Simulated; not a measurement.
# Tl2S5: a trial structure relaxed, part 3 of 3

Where does Tl2S5 go from the start given, structure listed in a database for this formula (P2_12_12_1, No. 19)?

DFT PBE, scalar-relativistic, plane waves, PAW. Earlier steps stand in the parts before.

### 5 Changing settings: occupations.method fermi_dirac, occupations.width 0.3, chi_scale 0.3

The input, input.yaml:

```yaml
crystal:
  lattice:
    - [6.8825507003, 0.0, 0.0]
    - [0.0, 7.1128902259, 0.0]
    - [0.0, 0.0, 17.0454857756]
  atoms:
    - { symbol: Tl, position: [0.4419238333, 0.174249033, 0.1430899808] }
    - { symbol: Tl, position: [0.9419238333, 0.325750967, 0.8569100192] }
    - { symbol: Tl, position: [0.5580761667, 0.674249033, 0.3569100192] }
    - { symbol: Tl, position: [0.0580761667, 0.825750967, 0.6430899808] }
    - { symbol: Tl, position: [0.2143066728, 0.6123957122, 0.0362822924] }
    - { symbol: Tl, position: [0.7143066728, 0.8876042878, 0.9637177076] }
    - { symbol: Tl, position: [0.7856933272, 0.1123957122, 0.4637177076] }
    - { symbol: Tl, position: [0.2856933272, 0.3876042878, 0.5362822924] }
    - { symbol: S, position: [0.9631605584, 0.7536443661, 0.8269713712] }
    - { symbol: S, position: [0.4631605584, 0.7463556339, 0.1730286288] }
    - { symbol: S, position: [0.0368394416, 0.2536443661, 0.6730286288] }
    - { symbol: S, position: [0.5368394416, 0.2463556339, 0.3269713712] }
    - { symbol: S, position: [0.2463744726, 0.8238560625, 0.855531089] }
    - { symbol: S, position: [0.7463744726, 0.6761439375, 0.144468911] }
    - { symbol: S, position: [0.7536255274, 0.3238560625, 0.644468911] }
    - { symbol: S, position: [0.2536255274, 0.1761439375, 0.355531089] }
    - { symbol: S, position: [0.9143888977, 0.5636129213, 0.4752243045] }
    - { symbol: S, position: [0.4143888977, 0.9363870787, 0.5247756955] }
    - { symbol: S, position: [0.0856111023, 0.0636129213, 0.0247756955] }
    - { symbol: S, position: [0.5856111023, 0.4363870787, 0.9752243045] }
    - { symbol: S, position: [0.0658099065, 0.6131472519, 0.372861511] }
    - { symbol: S, position: [0.5658099065, 0.8868527481, 0.627138489] }
    - { symbol: S, position: [0.9341900935, 0.1131472519, 0.127138489] }
    - { symbol: S, position: [0.4341900935, 0.3868527481, 0.872861511] }
    - { symbol: S, position: [0.0653287903, 0.3671134115, 0.3043331273] }
    - { symbol: S, position: [0.5653287903, 0.1328865885, 0.6956668727] }
    - { symbol: S, position: [0.9346712097, 0.8671134115, 0.1956668727] }
    - { symbol: S, position: [0.4346712097, 0.6328865885, 0.8043331273] }
basis:
  ecutwfc: 420
kpoints:
  mp_grid: { grid: [4, 4, 2] }
hamiltonian:
  xc: pbe
scf:
  occupations: { method: fermi_dirac, width: 0.3 }
  initial_density: { chi_scale: 0.3 }
output:
  forces: true
  eigenvalues: true
  stress: true
relax:
  adjacent_minimum: "off"
  f_tol: 0.01
  max_steps: 80
  cell: { stress_tol: 0.05 }
```

The run is started by

```bash
> dft run input.yaml --threads 4 --pin off --max-ram 10240MiB --backend cpu --events-out ev --progress --plain --runs-dir out
```

What it wrote:

```text
Warning: RAYON_NUM_THREADS=4 ignored (pool sized by the plan → 4); use --threads N
The last accepted step is kept in <dir> (removed where the run ends without a failure and the disk answers)
band count auto-derived: 156 (N_el = 224.0; filled up to band 112; 140 by the electrons, moments and atoms)
Engine: dft, x86_64-unknown-linux-gnu
Pseudopotentials: kind: paw
Pseudopotential: Tl, paw, valence charge 13, recommended cutoff 420 eV (normal), Tl.paw
Pseudopotential: S, paw, valence charge 6, recommended cutoff 420 eV (normal), S.paw
Functional definition: PBE
  parameter kappa = 0.804
  parameter beta = 0.06672455060314922
  exchange = pbe_x(kappa = kappa, mu = beta*pi^2/3)
  correlation = pbe_c(beta = beta)
Crystal: 28 atoms, lattice volume = 834.459 Å³
Basis set: ecut = 420 eV, 16341 PW (Γ), exchange–correlation on 96×96×240 points (8 copies of the dense FFT grid, shifted against one another)
Bands: 156, of which v1, the nominal top of the filled ones, is band 112 counted from 1 (111 counted from 0)
Symmetry: 4 space group operations
Space group: P212121 (ITA 19), of the structure as read, at distance tolerance 9.4e-5 Å
k-points: 18 of 32
Non-local potential: Tl, projectors of the file, l = 0: 2, l = 1: 2, l = 2: 2, l = 3: 1
Non-local potential: S, projectors of the file, l = 0: 2, l = 1: 2, l = 2: 2
PAW form: soft (Blöchl's): semilocal exchange-correlation on the pseudo side does not see the compensation charge
PAW one-centre angular grid: Tl, 590 points (default); XC on 64 Gauss nodes
PAW one-centre angular grid: S, 110 points (default); XC on 64 Gauss nodes
Initial density: superposition of atomic densities (chi_scale 0.3, normalization cell, long waves kept whole (reshape's long-wave potential 1.08 eV rms))
Initial wavefunctions: pseudopotential atomic-orbital guess
Functional: x = pbe(κ = 0.804, μ = 0.2195149727645171), c = pbe(β = 0.06672455060314922)
SCF iter   1: F=—  HF=-109738.334254 eV  |F-HF|=—  |Δ(HF+E_count)|=         —  Δρ=1.36e-1  dr2=8.57e2  ethr=3.10e-3  ⟨swp⟩=8.0  Hψ=12563  notcnv=0
preconditioner: auto → LDOS  [metal: Δε(μ)=0.030 eV  Ē_g=8.609 eV  σ=0.300 eV  W_gap=0.03  n_scr=158 (ndim 8)  ℏωp=15.4 eV  f_vac=0.013  D(μ)=18.02/eV (n_scr^D=102)  β→1.0]
SCF iter   2: F=—  HF=-109611.969939 eV  |F-HF|=—  |Δ(HF+E_count)|=    1.26e2  Δρ=7.55e-2  dr2=4.73e1  ethr=3.10e-3  ⟨swp⟩=6.9  Hψ=11216  notcnv=0
SCF iter   3: F=—  HF=-109604.903716 eV  |F-HF|=—  |Δ(HF+E_count)|=    7.07e0  Δρ=3.30e-2  dr2=1.73e1  ethr=3.10e-3  ⟨swp⟩=7.6  Hψ=9137  notcnv=0  defer=1
SCF iter   4: F=—  HF=-109599.139803 eV  |F-HF|=—  |Δ(HF+E_count)|=    5.76e0  Δρ=8.54e-3  dr2=1.85e0  ethr=3.10e-3  ⟨swp⟩=4.0  Hψ=6949  notcnv=0
SCF iter   5: F=—  HF=-109598.748632 eV  |F-HF|=—  |Δ(HF+E_count)|=   3.91e-1  Δρ=2.89e-3  dr2=1.92e-1  ethr=8.28e-4  ⟨swp⟩=2.7  Hψ=4746  notcnv=0
SCF iter   6: F=—  HF=-109598.720521 eV  |F-HF|=—  |Δ(HF+E_count)|=   2.81e-2  Δρ=1.27e-3  dr2=4.20e-2  ethr=8.55e-5  ⟨swp⟩=2.2  Hψ=4733  notcnv=0
SCF iter   7: F=—  HF=-109598.713133 eV  |F-HF|=—  |Δ(HF+E_count)|=   7.39e-3  Δρ=4.60e-4  dr2=4.96e-3  ethr=1.87e-5  ⟨swp⟩=2.7  Hψ=5205  notcnv=0
SCF iter   8: F=—  HF=-109598.712374 eV  |F-HF|=—  |Δ(HF+E_count)|=   7.58e-4  Δρ=1.61e-4  dr2=5.36e-4  ethr=2.21e-6  ⟨swp⟩=3.0  Hψ=5692  notcnv=0
SCF iter   9: F=—  HF=-109598.712282 eV  |F-HF|=—  |Δ(HF+E_count)|=   9.23e-5  Δρ=5.19e-5  dr2=3.29e-5  ethr=2.39e-7  ⟨swp⟩=2.1  Hψ=4178  notcnv=0
SCF iter  10: F=—  HF=-109598.712915 eV  |F-HF|=—  |Δ(HF+E_count)|=   6.33e-4  Δρ=1.39e-5  dr2=1.73e-6  ethr=1.47e-8  ⟨swp⟩=2.1  Hψ=4411  notcnv=0
SCF iter  11: F=—  HF=-109598.712915 eV  |F-HF|=—  |Δ(HF+E_count)|=   1.26e-7  Δρ=4.77e-6  dr2=1.63e-7  ethr=7.73e-10  ⟨swp⟩=2.0  Hψ=4938  notcnv=0
SCF iter  12: F=-109598.712915 eV  HF=-109598.712915 eV  |F-HF|=4.51e-9  |Δ(HF+E_count)|=   5.90e-8  Δρ=1.61e-6  dr2=1.78e-8  ethr=4.46e-11  ⟨swp⟩=12.6  Hψ=13174  notcnv=0
SCF 1 converged in 12 iterations: F = -109598.712915 eV  dr2 = 1.78e-8
relax step   1: F+E_penalty+E_count = -109598.71291547 eV  Δ(F+E_penalty+E_count) = +0.000e0 eV  max|allowed force component| = 7.134e-2 eV/Å  Δτ_max = 0.0000 Å  P = +0.113 GPa  Ω = 834.459 Å³  (12 SCF iters, dr2 threshold 1.00e-7 eV, accepted)
[... 13 lines left out ...]
relax step   2: F+E_penalty+E_count = -109598.71548631 eV  Δ(F+E_penalty+E_count) = -2.571e-3 eV  max|allowed force component| = 2.610e-2 eV/Å  Δτ_max = 0.0078 Å  P = +0.030 GPa  Ω = 834.033 Å³  energy of the carried Pulay correction = +3.836e-5 eV  (6 SCF iters, dr2 threshold 3.18e-7 eV, accepted)
[... 12 lines left out ...]
relax step   3: F+E_penalty+E_count = -109598.71648795 eV  Δ(F+E_penalty+E_count) = -1.002e-3 eV  max|allowed force component| = 9.780e-3 eV/Å  Δτ_max = 0.0100 Å  P = -0.014 GPa  Ω = 833.097 Å³  energy of the carried Pulay correction = +1.228e-4 eV  (7 SCF iters, dr2 threshold 4.26e-8 eV, accepted)
[... 11 lines left out ...]
relax step   4: F+E_penalty+E_count = -109598.71639920 eV  Δ(F+E_penalty+E_count) = +8.875e-5 eV  max|allowed force component| = 9.762e-3 eV/Å  Δτ_max = 0.0000 Å  P = -0.014 GPa  Ω = 833.097 Å³  stress off target by 3.36e-2 GPa  SCF on the basis re-selected at this cell (its energy is not comparable with the rows above)  (6 SCF iters)
basis re-selected at this cell: Δ(F+E_penalty+E_count) = +8.875e-5 eV, ΔP = -0.000 GPa vs the last step (what re-selecting the basis moved, of the pressure what is left beyond the Pulay correction that the steps carried, after the strain that the cell walked since its last selection, with what the two solves' SCF thresholds leave and, on support functions, any second-order correction that the steps lacked; it is no measure of the basis error at this ecutwfc). This SCF's stress stands 3.36e-2 GPa from its target on what of the cell is left free (relax.cell.stress_tol is 5.00e-2 GPa) and its largest allowed force component is 9.76e-3 eV/Å (relax.f_tol is 1.00e-2 eV/Å): within both
SCF converged after 6 iterations
Free energy (F): -109598.716399 eV
Harris-Foulkes:  -109598.716399 eV  (|F-HF|=7.28e-11)
Internal energy: -109597.774055 eV  (E = F + TS)
E sigma→0 (E₀):  -109598.245227 eV
Entropy (-TS):   -0.942345 eV (-33.655 meV/atom)
Fermi energy:    5.096650 eV
--- Per-component energies (eV) ---
  E_band       = -721.178158
  E_kinetic    = 4769.911487
  E_local      = -12822.417201  (includes V_loc(G=0)·N_el)
  E_nonlocal   = 3118.468609
  E_hartree    = 4668.450146
  E_xc         = -3776.451460
  E_vxc        = -2866.290305  (∫ρ·V_xc dr)
  E_paw        = -93303.632619  (= ΣΔE_a)
  E_vpaw       = -2257.751475  (= ΣTr[D̂ρ^β])
  E_aug_tail   = 0.000298  (compensation charges beyond the density's cutoff)
  E_ewald      = -12252.103315
  E_smearing   = -0.942345  (= −TS)
  E_closure    = 0.000000  (closes the sum)
  Σ components = -109598.716399   (vs F -109598.716399, Δ=0.00e0)
--- Forces (eV/Å), atoms counted from 1 ---
  atom   1  Tl     0.00295814     0.00385545     0.00113145
  atom   2  Tl     0.00295814    -0.00385545    -0.00113145
  atom   3  Tl    -0.00295814     0.00385545    -0.00113145
  atom   4  Tl    -0.00295814    -0.00385545     0.00113145
  atom   5  Tl    -0.00365069     0.00404598     0.00130546
  atom   6  Tl    -0.00365069    -0.00404598    -0.00130546
  atom   7  Tl     0.00365069     0.00404598    -0.00130546
  atom   8  Tl     0.00365069    -0.00404598     0.00130546
  atom   9  S      0.00497051     0.00349036     0.00148338
  atom  10  S      0.00497051    -0.00349036    -0.00148338
  atom  11  S     -0.00497051     0.00349036    -0.00148338
  atom  12  S     -0.00497051    -0.00349036     0.00148338
  atom  13  S     -0.00298449    -0.00976212    -0.00400983
  atom  14  S     -0.00298449     0.00976212     0.00400983
  atom  15  S      0.00298449    -0.00976212     0.00400983
  atom  16  S      0.00298449     0.00976212    -0.00400983
  atom  17  S      0.00246277    -0.00204704    -0.00332907
  atom  18  S      0.00246277     0.00204704     0.00332907
  atom  19  S     -0.00246277    -0.00204704     0.00332907
  atom  20  S     -0.00246277     0.00204704    -0.00332907
  atom  21  S     -0.00183812    -0.00678595     0.00533318
  atom  22  S     -0.00183812     0.00678595    -0.00533318
  atom  23  S      0.00183812    -0.00678595    -0.00533318
  atom  24  S      0.00183812     0.00678595     0.00533318
  atom  25  S     -0.00068778    -0.00265698     0.00260997
  atom  26  S     -0.00068778     0.00265698    -0.00260997
  atom  27  S      0.00068778    -0.00265698    -0.00260997
  atom  28  S      0.00068778     0.00265698     0.00260997
  max |Σ_I F_I| component: 2.21e-17 eV/Å
--- Stress (GPa, compression-positive) ---
       -0.005595      -0.000000       0.000000
       -0.000000      -0.033617      -0.000000
        0.000000      -0.000000      -0.003462
  P = ⅓ Tr σ = -0.0142 GPa (-0.142 kbar)
--- Band table (eV; the first three rows and the last of 18) ---
  k-point 0: bands = ["-11.8653", "-11.8410", "-11.7902", "-11.7651", "-10.5296", "-10.5154", "-10.4994", "-10.4823", "-8.7147", "-8.6805", "-8.6211", "-8.5934", "-6.8833", "-6.8376", "-6.7796", "-6.7207", "-6.3457", "-6.3402", "-6.3150", "-6.3108", "-6.3092", "-6.3084", "-6.3006", "-6.2986", "-6.2894", "-6.2872", "-6.2778", "-6.2759", "-6.2729", "-6.2719", "-6.2568", "-6.2530", "-6.2416", "-6.2390", "-6.2358", "-6.2329", "-6.2302", "-6.2299", "-6.2287", "-6.2273", "-6.2236", "-6.2227", "-6.2209", "-6.2174", "-6.2172", "-6.2170", "-6.1999", "-6.1959", "-6.1811", "-6.1748", "-6.1706", "-6.1704", "-6.1222", "-6.0600", "-6.0273", "-5.9564", "-5.2523", "-5.1490", "-5.1417", "-5.0422", "-1.9130", "-1.7964", "-1.6199", "-1.5870", "-1.4800", "-1.3563", "-1.2579", "-1.1336", "-0.9776", "-0.7899", "-0.7656", "-0.7637", "-0.6214", "-0.4884", "-0.3919", "-0.3503", "-0.2192", "-0.0672", "-0.0044", "0.0039", "0.2583", "0.3183", "0.5776", "0.5804", "1.0944", "1.1273", "1.1917", "1.3809", "1.4120", "1.4680", "1.6735", "1.6927", "2.3201", "2.4040", "2.4138", "2.5080", "2.5921", "2.7377", "2.7849", "2.9625", "2.9655", "3.0338", "3.1180", "3.1601", "3.6254", "3.6706", "3.6745", "3.6900", "3.8268", "3.8564", "4.0912", "4.1857", "5.9108", "6.2126", "6.2524", "6.3553", "6.5846", "6.5898", "6.6000", "6.8225", "7.0112", "7.1144", "7.1349", "7.1879", "7.3808", "7.3973", "7.4965", "7.5582", "7.6827", "7.7472", "7.7960", "7.9313", "8.0514", "8.0983", "8.1164", "8.1823", "8.1979", "8.2154", "8.4032", "8.4955", "8.7822", "8.9011", "9.0486", "9.0702", "9.1765", "9.1878", "9.4047", "9.4350", "9.6006", "9.8947", "10.0003", "10.1073", "10.6396", "10.7247", "10.8127", "10.9807"]
[... 3 lines left out ...]
--- Relaxed structure (3 steps of the walk, 3 accepted, 1 SCFs on fresh bases) ---
  F+E_penalty+E_count = -109598.71639920 eV   max|allowed force component| = 9.762e-3 eV/Å   (the final SCF, on the basis selected at the relaxed cell)
  cell:  # Å, volume = 833.0966 Å³
    - [6.881986177860386, -3.5198834026778324e-35, -1.407953361071133e-34]
    - [-3.6376839548924037e-35, 7.0975199197308045, -6.117196410256192e-19]
    - [-3.486970170492186e-34, -1.465938332886051e-18, 17.055911516304974]
  atoms:
    - { symbol: Tl, position: [0.44419592365017657, 0.17510013297548013, 0.14324152956229383] }
    - { symbol: Tl, position: [0.9441959236501765, 0.3248998670245199, 0.8567584704377063] }
    - { symbol: Tl, position: [0.5558040763498233, 0.6751001329754802, 0.35675847043770614] }
    - { symbol: Tl, position: [0.05580407634982339, 0.8248998670245199, 0.6432415295622939] }
    - { symbol: Tl, position: [0.21378875724542545, 0.6130517082324066, 0.03621007279441921] }
    - { symbol: Tl, position: [0.7137887572454256, 0.8869482917675933, 0.9637899272055809] }
    - { symbol: Tl, position: [0.7862112427545743, 0.11305170823240662, 0.4637899272055808] }
    - { symbol: Tl, position: [0.2862112427545745, 0.38694829176759343, 0.5362100727944192] }
    - { symbol: S, position: [0.9630890942372667, 0.7538732189040552, 0.8266475984786019] }
    - { symbol: S, position: [0.46308909423726663, 0.7461267810959449, 0.1733524015213981] }
    - { symbol: S, position: [0.036910905762733225, 0.25387321890405523, 0.6733524015213982] }
    - { symbol: S, position: [0.5369109057627331, 0.24612678109594482, 0.3266475984786019] }
    - { symbol: S, position: [0.24638705088982274, 0.8243287572033097, 0.8553282732848739] }
    - { symbol: S, position: [0.7463870508898226, 0.6756712427966903, 0.14467172671512604] }
    - { symbol: S, position: [0.7536129491101772, 0.3243287572033095, 0.6446717267151261] }
    - { symbol: S, position: [0.2536129491101772, 0.17567124279669044, 0.355328273284874] }
    - { symbol: S, position: [0.9129006616027916, 0.5647309390621399, 0.4754558986638464] }
    - { symbol: S, position: [0.41290066160279165, 0.9352690609378602, 0.5245441013361537] }
    - { symbol: S, position: [0.08709933839720826, 0.06473093906213982, 0.024544101336153607] }
    - { symbol: S, position: [0.5870993383972083, 0.4352690609378601, 0.9754558986638462] }
    - { symbol: S, position: [0.06394328476422606, 0.6145630563995161, 0.3729568581616321] }
    - { symbol: S, position: [0.563943284764226, 0.8854369436004839, 0.627043141838368] }
    - { symbol: S, position: [0.9360567152357738, 0.11456305639951618, 0.12704314183836793] }
    - { symbol: S, position: [0.43605671523577383, 0.3854369436004837, 0.8729568581616322] }
    - { symbol: S, position: [0.06410583411195718, 0.36749251206257244, 0.30415162319049915] }
    - { symbol: S, position: [0.5641058341119571, 0.1325074879374276, 0.6958483768095011] }
    - { symbol: S, position: [0.9358941658880425, 0.8674925120625724, 0.19584837680950093] }
    - { symbol: S, position: [0.43589416588804275, 0.6325074879374276, 0.804151623190499] }
```

Run time: 3.2 min. Hardware: 4 threads of Intel Xeon 6975P-C (Granite Rapids), shared host; peak memory 3.5 GiB.

| run | ending | energy change | pressure (GPa) | gap (eV) | force (eV/Å) | cycles | time |
| --- | --- | --- | --- | --- | --- | --- | --- |
| step 4 | converged | 0 | 0.0 | 1.66 | 0.01 | - | 76 s |
| variant | converged | +10.0 meV/atom (σ→0) | 0.0 | 1.65 | 0.01 | 31 | 3.2 min |

Changing the smearing and start moves the energy by +10.0 meV/atom (σ→0 values), and the final volume goes from 834.46 to 833.10 Å³. Cost: 3.2 min against 76 s. These settings are too coarse to quote as the system's properties.

### 6 Results

What follows sums up all 3 parts. Changes of volume or cell count from the first structure of part 1.

Formation energies count from the elements, computed with the same settings in runs not shown here.

```
                          quantity                                                                       value
                              cell  a = 6.883 Å, b = 7.113 Å, c = 17.045 Å, α = 90.00°, β = 90.00°, γ = 90.00°
                       space group                                                         P2_12_12_1 (No. 19)
                            volume                                                               29.80 Å³/atom
                   gap on the mesh                                                                     1.66 eV
formation energy from the elements                                                              -0.147 eV/atom
```

**Reading.** The space group stayed P2_12_12_1, and from the first guess the volume went from 27.18 to 29.80 Å³/atom. With -0.15 eV/atom it lies under the elements, which doesn't yet make it stable against other compounds of them. These runs have no spin-orbit coupling; with Tl it would split and shift bands.

These are semilocal Kohn-Sham gaps, which aren't the measured quantity. Such gaps usually fall short of the measured ones; spin-orbit coupling, left out here, narrows gaps with Tl, so the two errors partly cancel.
